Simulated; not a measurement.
# Ga4N4O: a series of runs

Runs on Ga4N4O, each read by itself: gap and moments.

The COD entry's cell or inner coordinates are ideal or old and differ from later refinements, so a difference from it is no clean test against experiment.

Method: DFT PBEsol, scalar-relativistic, plane waves, PAW.

2 further runs of the same task are left out: 2 set aside as unsound or not needed.

## 1. The system as given

The structure is trigonal, space group P3m1 (No. 156). The conventional cell has a = 3.183 Å, b = 3.183 Å, c = 23.924 Å, α = 90.00°, β = 90.00°, γ = 120.00°. N (site symmetry 3m) is surrounded by 3 Ga at 1.95 Å. Ga (site symmetry 3m) is surrounded by 4 N at 1.95 Å. Around N (site symmetry 3m) lie 4 Ga at 1.95 Å. Ga (site symmetry 3m) is surrounded by 4 N at 1.95 to 2.02 Å. N (site symmetry 3m) has 4 Ga at 1.92 to 2.02 Å as nearest neighbours. Ga (site symmetry 3m) has 4 N at 1.92 to 2.05 Å as nearest neighbours. Ga (site symmetry 3m) has 3 N at 1.92 Å and 3 O at 2.00 Å as nearest neighbours. Only part of the 9 independent sites is listed.

Structure file:

```xyz
9
Lattice="3.1826 0.0000 0.0000 -1.5913 2.7562 0.0000 0.0000 0.0000 23.9237" Properties=species:S:1:pos:R:3 pbc="T T T"
N     0.0000    1.8375    4.0000
Ga    1.5913    0.9187    4.6398
N     1.5913    0.9187    6.5927
Ga    0.0000    1.8375    7.2325
N     0.0000    1.8375    9.2514
Ga    1.5913    0.9187    9.8050
N     1.5913    0.9187   11.8559
Ga    0.0000    1.8375   12.4237
O     0.0000    3.6749   13.2150
```

## 2. O at a grid point over the surface, its height relaxed

The input, input.yaml:

```yaml
crystal:
  lattice:
    - [3.1825784872, 0.0, 0.0]
    - [-1.5912892436, 2.7561938194, 0.0]
    - [0.0, 0.0, 23.923664853]
  atoms:
    - { symbol: "N", position: [0.3333333333, 0.6666666667, 0.1671984633] }
    - { symbol: Ga, position: [0.6666666667, 0.3333333333, 0.1939427129] }
    - { symbol: "N", position: [0.6666666667, 0.3333333333, 0.2755728723] }
    - { symbol: Ga, position: [0.3333333333, 0.6666666667, 0.3023171219] }
    - { symbol: "N", position: [0.3333333333, 0.6666666667, 0.3867061031] }
    - { symbol: Ga, position: [0.6666666667, 0.3333333333, 0.4098432338] }
    - { symbol: "N", position: [0.6666666667, 0.3333333333, 0.4955714987] }
    - { symbol: Ga, position: [0.3333333333, 0.6666666667, 0.519304418] }
    - { symbol: O, position: [0.6666666667, 1.3333333333, 0.5523826922], spin: 2.0 }
basis:
  ecutwfc: 420
kpoints:
  mp_grid: { grid: [9, 9, 1] }
hamiltonian:
  xc: pbesol
scf:
  occupations: { method: gaussian, width: 0.05 }
output:
  forces: true
  eigenvalues: true
  populations: true
magnetization:
  spin_polarized: true
relax:
  adjacent_minimum: "off"
  f_tol: 0.025
  max_steps: 16
  constraints: [{ sites: [0, 1, 2, 3, 4, 5, 6, 7] }, { sites: [8], fix: xy }]
efield:
  axis: 3
  dipole_correction: true
  ramp_width: 0.04
```

On the command line:

```bash
$ dft run input.yaml --threads 2 --pin off --max-ram 6144MiB --backend cpu --events-out ev --progress --plain --runs-dir out
```

What it wrote:

```text
Warning: RAYON_NUM_THREADS=2 ignored (pool sized by the plan → 2); use --threads N
Engine: dft, x86_64-unknown-linux-gnu
Pseudopotentials: kind: paw
Pseudopotential: N, paw, valence charge 5, recommended cutoff 420 eV (normal), N.paw
Pseudopotential: Ga, paw, valence charge 13, recommended cutoff 420 eV (normal), Ga.paw
Pseudopotential: O, paw, valence charge 6, recommended cutoff 420 eV (normal), O.paw
Functional definition: PBEsol
  exchange = pbesol_x
  correlation = pbesol_c
Crystal: 9 atoms, lattice volume = 209.854 Å³
Basis set: ecut = 420 eV, 4111 PW (Γ), exchange–correlation on 48×48×320 points (8 copies of the dense FFT grid, shifted against one another)
Bands: 49, of which v1, the nominal top of the filled ones, is band 39 counted from 1 (38 counted from 0)
Symmetry: 6 space group operations
k-points: 12 of 81 (time reversal used)
Non-local potential: N, projectors of the file, l = 0: 2, l = 1: 2, l = 2: 1
Non-local potential: Ga, projectors of the file, l = 0: 2, l = 1: 2, l = 2: 3, l = 3: 1
Non-local potential: O, projectors of the file, l = 0: 2, l = 1: 2, l = 2: 1
PAW form: soft (Blöchl's): semilocal exchange-correlation on the pseudo side does not see the compensation charge
PAW frozen core: N, regenerated for the run's functional, and the local potential with it (the file was generated under x = pbe(κ = 0.804, μ = 0.2195149727645171), c = pbe(β = 0.06672455060314922))
PAW frozen core: Ga, regenerated for the run's functional, and the local potential with it (the file was generated under x = pbe(κ = 0.804, μ = 0.2195149727645171), c = pbe(β = 0.06672455060314922))
PAW frozen core: O, regenerated for the run's functional, and the local potential with it (the file was generated under x = pbe(κ = 0.804, μ = 0.2195149727645171), c = pbe(β = 0.06672455060314922))
PAW one-centre angular grid: N, 110 points (default); XC on 64 Gauss nodes
PAW one-centre angular grid: Ga, 590 points (default); XC on 64 Gauss nodes
PAW one-centre angular grid: O, 110 points (default); XC on 64 Gauss nodes
Initial density: superposition of atomic densities (neutral atoms: chi_scale 0, normalization atom)
Starting moments: Σ|m| = 2 μB on 1 of 9 sites
Initial wavefunctions: pseudopotential atomic-orbital guess
Functional: x = pbesol(κ = 0.804, μ = 0.12345679012345678), c = pbesol(β = 0.046)
SCF iter   1: F=—  HF=-17051.469913 eV  |F-HF|=—  |Δ(HF+E_count)|=         —  Δρ=7.18e-2 (↑5.92e-2 ↓7.18e-2)  dr2=4.58e1  dr2_m=2.65e0  M=0.000 μB ∫|m|=0.466 μB  β_m=0.30  ethr=3.10e-3  p=-0.000 e·Å  D=-9.80e-6 V/Å  ΔV_dip=0.00 eV  dr2_dipole=1.29e1  V_vac-E_F(+/−)=8.37/8.37 eV  ⟨swp⟩=7.7  Hψ=5207  notcnv=0  defer=4
efield: sawtooth ramp at fractional position 0.8398 (placed from the atoms, in the widest stretch of the axis that holds none; the zero of the levels goes with the place), width 0.0400; the density the first Hamiltonian is built on has a dipole p = -0.000 e·Å; the dipole correction subtracts the counter field D = -9.80e-6 V/Å, which shifts the + side's vacuum level by +0.00 eV against the − side's; the planar-averaged density in the ramp window peaks in size at 1.3e-5 e/Å³
preconditioner: auto → Resta (q_TF=auto, 2.313 Å⁻¹)  ε∞=3.0  [insulator: Δε(μ)=0.333 eV  Ē_g=16.118 eV  σ=0.050 eV  W_gap=1.00  n_scr=34 (ndim 8)  ℏωp=22.6 eV  f_vac=0.502  D(μ)=0.00/eV (n_scr^D=0)  ε∞_Penn≈3.0  vacuum switching on, ρ_ref=1.9e-2 e/Å³]
spin=Collinear: Resta preconditioning applied to the charge; magnetization (m = ρ↑ − ρ↓) channel mixes plain (no charge-response kernel on spin).
SCF iter   2: F=—  HF=-17060.069535 eV  |F-HF|=—  |Δ(HF+E_count)|=    8.60e0  Δρ=8.33e-2 (↑6.40e-2 ↓8.33e-2)  dr2=7.51e2  dr2_m=1.29e0  M=0.284 μB ∫|m|=0.485 μB  β_m=0.30  ethr=3.10e-3  p=0.576 e·Å  D=4.97e-1 V/Å  ΔV_dip=-11.88 eV  dr2_dipole=4.84e2  V_vac-E_F(+/−)=0.16/12.04 eV  ⟨swp⟩=7.3  Hψ=3249  notcnv=0  defer=44  κ⁻¹=1.0e0(r=1)
preconditioner: auto → LDOS  [metal: Δε(μ)=0.034 eV  Ē_g=15.667 eV  σ=0.050 eV  W_gap=0.35  n_scr=34 (ndim 8)  ℏωp=22.6 eV  f_vac=0.504  D(μ)=5.81/eV (n_scr^D=16)]
spin=Collinear: LDOS preconditioning applied to the charge; magnetization (m = ρ↑ − ρ↓) channel mixes plain (no charge-response kernel on spin).
SCF iter   3: F=—  HF=-17046.928906 eV  |F-HF|=—  |Δ(HF+E_count)|=    1.31e1  Δρ=4.29e-2 (↑3.60e-2 ↓4.29e-2)  dr2=2.64e1  dr2_m=7.39e-1  M=0.007 μB ∫|m|=0.272 μB  β_m=0.30  ethr=3.10e-3  p=0.065 e·Å  D=5.58e-2 V/Å  ΔV_dip=-1.34 eV  dr2_dipole=1.05e1  V_vac-E_F(+/−)=7.91/9.25 eV  ⟨swp⟩=4.2  Hψ=2586  notcnv=0  defer=112  κ⁻¹=6.8e-4(r=2)
SCF iter   4: F=—  HF=-17043.892433 eV  |F-HF|=—  |Δ(HF+E_count)|=    3.04e0  Δρ=1.94e-2 (↑1.61e-2 ↓1.94e-2)  dr2=3.19e0  dr2_m=3.57e-1  M=0.224 μB ∫|m|=0.282 μB  β_m=0.30  ethr=3.10e-3  p=0.193 e·Å  D=1.67e-1 V/Å  ΔV_dip=-3.99 eV  dr2_dipole=1.55e0  V_vac-E_F(+/−)=4.55/8.54 eV  ⟨swp⟩=4.0  Hψ=2631  notcnv=0  defer=91  κ⁻¹=9.5e-5(r=3)
SCF iter   5: F=—  HF=-17043.831610 eV  |F-HF|=—  |Δ(HF+E_count)|=   6.08e-2  Δρ=1.23e-2 (↑1.23e-2 ↓1.22e-2)  dr2=1.42e-1  dr2_m=2.44e-1  M=0.015 μB ∫|m|=0.179 μB  β_m=0.30  ethr=3.10e-3  p=0.194 e·Å  D=1.67e-1 V/Å  ΔV_dip=-4.00 eV  dr2_dipole=9.17e-3  V_vac-E_F(+/−)=4.18/8.17 eV  ⟨swp⟩=2.4  Hψ=1550  notcnv=0  defer=78  κ⁻¹=6.5e-5(r=4)
SCF iter   6: F=—  HF=-17043.867249 eV  |F-HF|=—  |Δ(HF+E_count)|=   3.56e-2  Δρ=9.04e-3 (↑9.04e-3 ↓8.52e-3)  dr2=3.51e-2  dr2_m=1.37e-1  M=0.027 μB ∫|m|=0.159 μB  β_m=0.30  ethr=1.83e-4  p=0.204 e·Å  D=1.76e-1 V/Å  ΔV_dip=-4.21 eV  dr2_dipole=2.88e-3  V_vac-E_F(+/−)=3.79/8.00 eV  ⟨swp⟩=2.6  Hψ=1801  notcnv=0  defer=78  κ⁻¹=3.0e-6(r=5)
SCF iter   7: F=—  HF=-17043.904290 eV  |F-HF|=—  |Δ(HF+E_count)|=   3.70e-2  Δρ=6.74e-3 (↑6.74e-3 ↓6.27e-3)  dr2=4.45e-3  dr2_m=8.03e-2  M=0.054 μB ∫|m|=0.155 μB  β_m=0.37  ethr=4.50e-5  p=0.208 e·Å  D=1.80e-1 V/Å  ΔV_dip=-4.29 eV  dr2_dipole=5.93e-4  V_vac-E_F(+/−)=3.57/7.87 eV  ⟨swp⟩=2.2  Hψ=2074  notcnv=0  defer=78
Mixer restart at iter 7: flushing history
spin-set hold released at iteration 7 (site moments contracting): the magnetisation degrees of freedom join the quasi-Newton model from the next iteration; the mixer history was flushed
SCF iter   8: F=—  HF=-17043.922603 eV  |F-HF|=—  |Δ(HF+E_count)|=   1.83e-2  Δρ=4.93e-3 (↑4.93e-3 ↓4.73e-3)  dr2=1.57e-3  dr2_m=4.43e-2  M=0.118 μB ∫|m|=0.194 μB  β_m=0.65  ethr=5.71e-6  p=0.211 e·Å  D=1.82e-1 V/Å  ΔV_dip=-4.35 eV  dr2_dipole=1.25e-5  V_vac-E_F(+/−)=3.51/7.85 eV  ⟨swp⟩=2.3  Hψ=2213  notcnv=0  defer=78
density mixer auto → msr1: a metal under ldos (density of states about μ 0.73 of a free-electron gas's, 34 screened modes)
SCF iter   9: F=—  HF=-17043.964619 eV  |F-HF|=—  |Δ(HF+E_count)|=   4.20e-2  Δρ=2.76e-3 (↑2.76e-3 ↓2.14e-3)  dr2=8.09e-3  dr2_m=1.10e-2  M=0.272 μB ∫|m|=0.302 μB  β_m=0.82  ethr=2.01e-6  p=0.201 e·Å  D=1.74e-1 V/Å  ΔV_dip=-4.16 eV  dr2_dipole=1.70e-3  V_vac-E_F(+/−)=3.54/7.70 eV  ⟨swp⟩=3.2  Hψ=2794  notcnv=0  defer=81
SCF iter  10: F=—  HF=-17043.999309 eV  |F-HF|=—  |Δ(HF+E_count)|=   3.47e-2  Δρ=9.99e-3 (↑3.02e-3 ↓9.99e-3)  dr2=3.13e0  dr2_m=5.23e-2  M=0.536 μB ∫|m|=0.558 μB  β_m=0.66  ethr=2.01e-6  p=0.221 e·Å  D=1.90e-1 V/Å  ΔV_dip=-4.55 eV  dr2_dipole=2.05e0  V_vac-E_F(+/−)=3.11/7.66 eV  ⟨swp⟩=3.9  Hψ=2926  notcnv=0  defer=76  recentre
SCF iter  11: F=—  HF=-17043.973112 eV  |F-HF|=—  |Δ(HF+E_count)|=   2.62e-2  Δρ=1.21e-3 (↑1.21e-3 ↓1.00e-3)  dr2=5.60e-3  dr2_m=1.84e-3  M=0.293 μB ∫|m|=0.332 μB  β_m=0.83  ethr=2.01e-6  p=0.198 e·Å  D=1.71e-1 V/Å  ΔV_dip=-4.09 eV  dr2_dipole=1.39e-3  V_vac-E_F(+/−)=3.48/7.57 eV  ⟨swp⟩=4.0  Hψ=2941  notcnv=0  defer=71
SCF iter  12: F=—  HF=-17043.975832 eV  |F-HF|=—  |Δ(HF+E_count)|=   2.72e-3  Δρ=1.65e-3 (↑1.22e-3 ↓1.65e-3)  dr2=7.25e-3  dr2_m=2.87e-3  M=0.381 μB ∫|m|=0.428 μB  β_m=0.85  ethr=2.01e-6  p=0.201 e·Å  D=1.73e-1 V/Å  ΔV_dip=-4.15 eV  dr2_dipole=3.53e-3  V_vac-E_F(+/−)=3.35/7.49 eV  ⟨swp⟩=3.0  Hψ=2471  notcnv=0  defer=71
SCF iter  13: F=—  HF=-17043.977423 eV  |F-HF|=—  |Δ(HF+E_count)|=   1.59e-3  Δρ=1.26e-3 (↑6.97e-4 ↓1.26e-3)  dr2=4.54e-3  dr2_m=1.42e-3  M=0.419 μB ∫|m|=0.478 μB  β_m=0.59  ethr=2.01e-6  p=0.197 e·Å  D=1.70e-1 V/Å  ΔV_dip=-4.06 eV  dr2_dipole=1.94e-3  V_vac-E_F(+/−)=3.36/7.42 eV  ⟨swp⟩=2.6  Hψ=2357  notcnv=0  defer=73
SCF iter  14: F=—  HF=-17043.978281 eV  |F-HF|=—  |Δ(HF+E_count)|=   8.58e-4  Δρ=5.83e-4 (↑5.83e-4 ↓5.59e-4)  dr2=1.42e-2  dr2_m=2.20e-5  M=0.445 μB ∫|m|=0.519 μB  β_m=0.66  ethr=2.01e-6  p=0.193 e·Å  D=1.66e-1 V/Å  ΔV_dip=-3.98 eV  dr2_dipole=8.38e-3  V_vac-E_F(+/−)=3.34/7.33 eV  ⟨swp⟩=3.0  Hψ=2355  notcnv=0  defer=73  recentre
SCF iter  15: F=—  HF=-17043.977943 eV  |F-HF|=—  |Δ(HF+E_count)|=   3.38e-4  Δρ=4.97e-4 (↑1.93e-4 ↓4.97e-4)  dr2=3.45e-3  dr2_m=7.93e-5  M=0.436 μB ∫|m|=0.505 μB  β_m=0.72  ethr=2.01e-6  p=0.193 e·Å  D=1.67e-1 V/Å  ΔV_dip=-3.99 eV  dr2_dipole=1.94e-3  V_vac-E_F(+/−)=3.36/7.35 eV  ⟨swp⟩=2.2  Hψ=1832  notcnv=0  defer=73
SCF iter  16: F=—  HF=-17043.977929 eV  |F-HF|=—  |Δ(HF+E_count)|=   1.37e-5  Δρ=2.27e-4 (↑2.27e-4 ↓2.04e-4)  dr2=1.71e-3  dr2_m=6.84e-6  M=0.435 μB ∫|m|=0.508 μB  β_m=0.67  ethr=2.01e-6  p=0.192 e·Å  D=1.66e-1 V/Å  ΔV_dip=-3.97 eV  dr2_dipole=9.33e-4  V_vac-E_F(+/−)=3.37/7.33 eV  ⟨swp⟩=2.0  Hψ=1322  notcnv=0  defer=73
SCF iter  17: F=—  HF=-17043.977907 eV  |F-HF|=—  |Δ(HF+E_count)|=   2.22e-5  Δρ=1.76e-4 (↑7.72e-5 ↓1.76e-4)  dr2=1.30e-4  dr2_m=1.49e-5  M=0.430 μB ∫|m|=0.501 μB  β_m=0.68  ethr=2.01e-6  p=0.192 e·Å  D=1.66e-1 V/Å  ΔV_dip=-3.97 eV  dr2_dipole=4.43e-5  V_vac-E_F(+/−)=3.38/7.34 eV  ⟨swp⟩=1.8  Hψ=1273  notcnv=0  defer=73
SCF iter  18: F=—  HF=-17043.977897 eV  |F-HF|=—  |Δ(HF+E_count)|=   9.65e-6  Δρ=1.61e-4 (↑1.61e-4 ↓5.24e-5)  dr2=2.70e-4  dr2_m=1.84e-5  M=0.433 μB ∫|m|=0.506 μB  β_m=0.68  ethr=1.67e-7  p=0.191 e·Å  D=1.65e-1 V/Å  ΔV_dip=-3.95 eV  dr2_dipole=1.46e-4  V_vac-E_F(+/−)=3.37/7.32 eV  ⟨swp⟩=2.9  Hψ=1989  notcnv=0  defer=73
SCF iter  19: F=—  HF=-17043.977907 eV  |F-HF|=—  |Δ(HF+E_count)|=   1.02e-5  Δρ=3.55e-5 (↑1.52e-5 ↓3.55e-5)  dr2=2.17e-5  dr2_m=6.82e-7  M=0.430 μB ∫|m|=0.502 μB  β_m=0.83  ethr=1.67e-7  p=0.192 e·Å  D=1.65e-1 V/Å  ΔV_dip=-3.96 eV  dr2_dipole=1.26e-5  V_vac-E_F(+/−)=3.38/7.33 eV  ⟨swp⟩=2.0  Hψ=1706  notcnv=0  defer=73
SCF iter  20: F=—  HF=-17043.977909 eV  |F-HF|=—  |Δ(HF+E_count)|=   2.00e-6  Δρ=3.93e-5 (↑3.93e-5 ↓2.16e-5)  dr2=1.29e-5  dr2_m=1.14e-6  M=0.430 μB ∫|m|=0.502 μB  β_m=0.71  ethr=2.00e-8  p=0.192 e·Å  D=1.65e-1 V/Å  ΔV_dip=-3.95 eV  dr2_dipole=5.69e-6  V_vac-E_F(+/−)=3.38/7.33 eV  ⟨swp⟩=17.4  Hψ=6768  notcnv=0
SCF iter  21: F=-17043.977909 eV  HF=-17043.977910 eV  |F-HF|=1.78e-6  |Δ(HF+E_count)|=   8.98e-7  Δρ=7.93e-6 (↑7.93e-6 ↓5.59e-6)  dr2=1.39e-6  dr2_m=1.61e-8  M=0.430 μB ∫|m|=0.501 μB  ethr=1.66e-8  p=0.192 e·Å  D=1.65e-1 V/Å  ΔV_dip=-3.95 eV  dr2_dipole=5.50e-7  V_vac-E_F(+/−)=3.38/7.33 eV  ⟨swp⟩=8.9  Hψ=4368  notcnv=0
SCF 1 converged in 21 iterations: F = -17043.977909 eV  dr2 = 1.39e-6
relax step   1: F+E_penalty+E_count = -17043.97790854 eV  Δ(F+E_penalty+E_count) = +0.000e0 eV  max|allowed force component| = 9.377e0 eV/Å  Δτ_max = 0.0000 Å  (21 SCF iters, dr2 threshold 1.56e-5 eV, accepted)
[... from here on, the SCF cycles and remarks between the steps are left out ...]
relax step   2: F+E_penalty+E_count = -17044.72458644 eV  Δ(F+E_penalty+E_count) = -7.467e-1 eV  max|allowed force component| = 4.772e0 eV/Å  Δτ_max = 0.1088 Å  (7 SCF iters, dr2 threshold 1.00e-4 eV, accepted)
relax step   3: F+E_penalty+E_count = -17045.15186207 eV  Δ(F+E_penalty+E_count) = -4.273e-1 eV  max|allowed force component| = 2.333e0 eV/Å  Δτ_max = 0.1287 Å  (12 SCF iters, dr2 threshold 1.00e-4 eV, accepted)
relax step   4: F+E_penalty+E_count = -17045.45675886 eV  Δ(F+E_penalty+E_count) = -3.049e-1 eV  max|allowed force component| = 1.492e0 eV/Å  Δτ_max = 0.1570 Å  (35 SCF iters, dr2 threshold 1.00e-4 eV, accepted)
relax step   5: F+E_penalty+E_count = -17045.54051102 eV  Δ(F+E_penalty+E_count) = -8.375e-2 eV  max|allowed force component| = 5.711e-1 eV/Å  Δτ_max = 0.1924 Å  (22 SCF iters, dr2 threshold 1.00e-4 eV, accepted)
relax step   6: F+E_penalty+E_count = -17045.55369690 eV  Δ(F+E_penalty+E_count) = -1.319e-2 eV  max|allowed force component| = 6.387e-1 eV/Å  Δτ_max = 0.1929 Å  (13 SCF iters, dr2 threshold 4.78e-5 eV, accepted)
relax step   7: F+E_penalty+E_count = -17045.57355735 eV  Δ(F+E_penalty+E_count) = -1.986e-2 eV  max|allowed force component| = 3.824e-1 eV/Å  Δτ_max = 0.1316 Å  (11 SCF iters, dr2 threshold 5.98e-5 eV, accepted)
relax step   8: F+E_penalty+E_count = -17045.58106494 eV  Δ(F+E_penalty+E_count) = -7.508e-3 eV  max|allowed force component| = 1.458e-1 eV/Å  Δτ_max = 0.0634 Å  (11 SCF iters, dr2 threshold 5.24e-5 eV, accepted)
relax step   9: F+E_penalty+E_count = -17045.58237805 eV  Δ(F+E_penalty+E_count) = -1.313e-3 eV  max|allowed force component| = 5.121e-3 eV/Å  Δτ_max = 0.0185 Å  (12 SCF iters, dr2 threshold 3.09e-6 eV, accepted)
relax step  10: F+E_penalty+E_count = -17045.58237852 eV  Δ(F+E_penalty+E_count) = -4.735e-7 eV  max|allowed force component| = 5.113e-3 eV/Å  Δτ_max = 0.0000 Å  (6 SCF iters, accepted)
SCF converged after 6 iterations
Magnetization: -0.7059 μB (38.6470 up, 39.3530 down)
Absolute magnetization: 2.1349 μB (∫|ρ↑−ρ↓|, with the PAW one-centre terms)
Spin contamination: 0.6507 ħ² per cell (⟨S²⟩ above its minimum at these occupations)
Per-site moments (μB) at R_I (Å): [(0.43085868301339614, 0.8025896261987435), (0.00903063980534019, 0.8025896261987435), (0.02741494124825371, 0.8025896261987435), (-0.0003362662053771891, 0.8025896261987435), (-0.031184429913382123, 0.7915979780458581), (-0.014952250830023064, 0.7915979780458581), (-0.16369844379772716, 0.7933138537447036), (0.00612007071729916, 0.7933138537447036), (-0.98384830929, 0.8465227292981797)]
Free energy (F): -17045.582379 eV
Harris-Foulkes:  -17045.582379 eV  (|F-HF|=3.17e-9)
Internal energy: -17045.574361 eV  (E = F + TS)
E sigma→0 (E₀):  -17045.578370 eV
Entropy (-TS):   -0.008017 eV (-0.891 meV/atom)
Fermi energy:    0.693239 eV
Dipole field:    D = -0.038504 V/Å  (p = -0.044654 e·Å, saw-weighted, corrected)
Work function:   Φ+ = 7.8901 eV   Φ− = 6.9689 eV
Levels:          The Fermi level and band energies are counted from a zero that moves with the ramp; work functions are not
--- Per-component energies (eV) ---
  E_band       = -751.541688
  E_kinetic    = 1149.952207
  E_local      = -80480.492647  (includes V_loc(G=0)·N_el)
  E_nonlocal   = 1952.949160
  E_hartree    = 39516.051950
  E_xc         = -578.402500
  E_vxc        = -621.937081  (∫ρ·V_xc dr)
  E_paw        = -8455.886956  (= ΣΔE_a)
  E_vpaw       = -1784.646230  (= ΣTr[D̂ρ^β])
  E_aug_tail   = 0.002319  (compensation charges beyond the density's cutoff)
  E_efield     = 0.000860  (sawtooth field / dipole correction)
  E_vefield    = 0.535981  (∫n·V_field dr)
  E_ewald      = 29846.651652
  E_core_change = 3.599594  (= ΣΔE_core)
  E_smearing   = -0.008017  (= −TS)
  E_closure    = 0.000000  (closes the sum)
  Σ components = -17045.582379   (vs F -17045.582379, Δ=0.00e0)
--- Forces (eV/Å), atoms counted from 1 ---
  atom   1  N      0.00000000    -0.00000000     1.70588053
  atom   2  Ga    -0.00000000     0.00000000    -2.22573207
  atom   3  N      0.00000000     0.00000000     1.03670508
  atom   4  Ga    -0.00000000    -0.00000000    -0.26397881
  atom   5  N     -0.00000000    -0.00000000    -0.69890872
  atom   6  Ga     0.00000000     0.00000000     0.76716819
  atom   7  N     -0.00000000     0.00000000    -2.94238806
  atom   8  Ga     0.00000000    -0.00000000     2.61613061
  atom   9  O     -0.00000000     0.00000000     0.00511328
  max |Σ_I F_I| component: 9.97e-6 eV/Å
--- Band table (eV; the first three rows and the last of 24) ---
  k-point 0 ↑: bands = ["-16.6276", "-16.0565", "-15.4779", "-14.3701", "-14.2582", "-13.9238", "-13.9238", "-13.7672", "-13.7672", "-13.7324", "-13.6266", "-13.6266", "-13.6006", "-13.6006", "-13.4816", "-13.4816", "-13.3521", "-13.3521", "-13.3058", "-12.6511", "-12.6511", "-12.6356", "-12.3846", "-12.3846", "-11.7573", "-6.4040", "-4.5205", "-2.5777", "-1.3113", "-1.3113", "-0.9221", "-0.9221", "-0.5395", "-0.5395", "-0.5374", "0.5287", "0.5287", "0.9877", "0.9877", "1.4539", "2.2320", "3.1906", "3.8848", "4.8631", "6.5679", "7.4701", "8.2667", "8.4250", "8.8717"]
[... 3 lines left out ...]
--- Relaxed structure (10 steps of the walk, 10 accepted, 0 SCFs on fresh bases) ---
  F+E_penalty+E_count = -17045.58237852 eV   max|allowed force component| = 5.113e-3 eV/Å
  atoms:
    - { symbol: N, position: [0.33333333333333337, 0.6666666666666667, 0.1671984633] }
    - { symbol: Ga, position: [0.6666666666666665, 0.3333333333333333, 0.1939427129] }
    - { symbol: N, position: [0.6666666666666665, 0.3333333333333333, 0.2755728723] }
    - { symbol: Ga, position: [0.33333333333333337, 0.6666666666666667, 0.3023171219] }
    - { symbol: N, position: [0.33333333333333337, 0.6666666666666667, 0.3867061031] }
    - { symbol: Ga, position: [0.6666666666666665, 0.3333333333333333, 0.4098432338] }
    - { symbol: N, position: [0.6666666666666665, 0.3333333333333333, 0.4955714987] }
    - { symbol: Ga, position: [0.33333333333333337, 0.6666666666666667, 0.5193044180000002] }
    - { symbol: O, position: [0.6666666666666666, 1.3333333333333333, 0.5813516802089711] }
--- Löwdin populations: 9 sites ---
  site symbol       q [e]    m [muB]
     0      N      5.5333     0.6231
     1     Ga     12.2479    -0.0325
     2      N      5.7143     0.0360
     3     Ga     12.2623    -0.0068
     4      N      5.7073    -0.0378
     5     Ga     12.2561    -0.0492
     6      N      5.6379    -0.1981
     7     Ga     12.1359     0.0810
     8      O      6.2943    -1.1269
  spilling = 0.002702 (of n_electrons = 78.000000)
```

Caution: the run may have ended on a state that is not the lowest.

It took 92 s on 2 threads of Intel Xeon 6975P-C (Granite Rapids), shared host; peak memory 0.67 GiB.

[end of part 1 of 2]
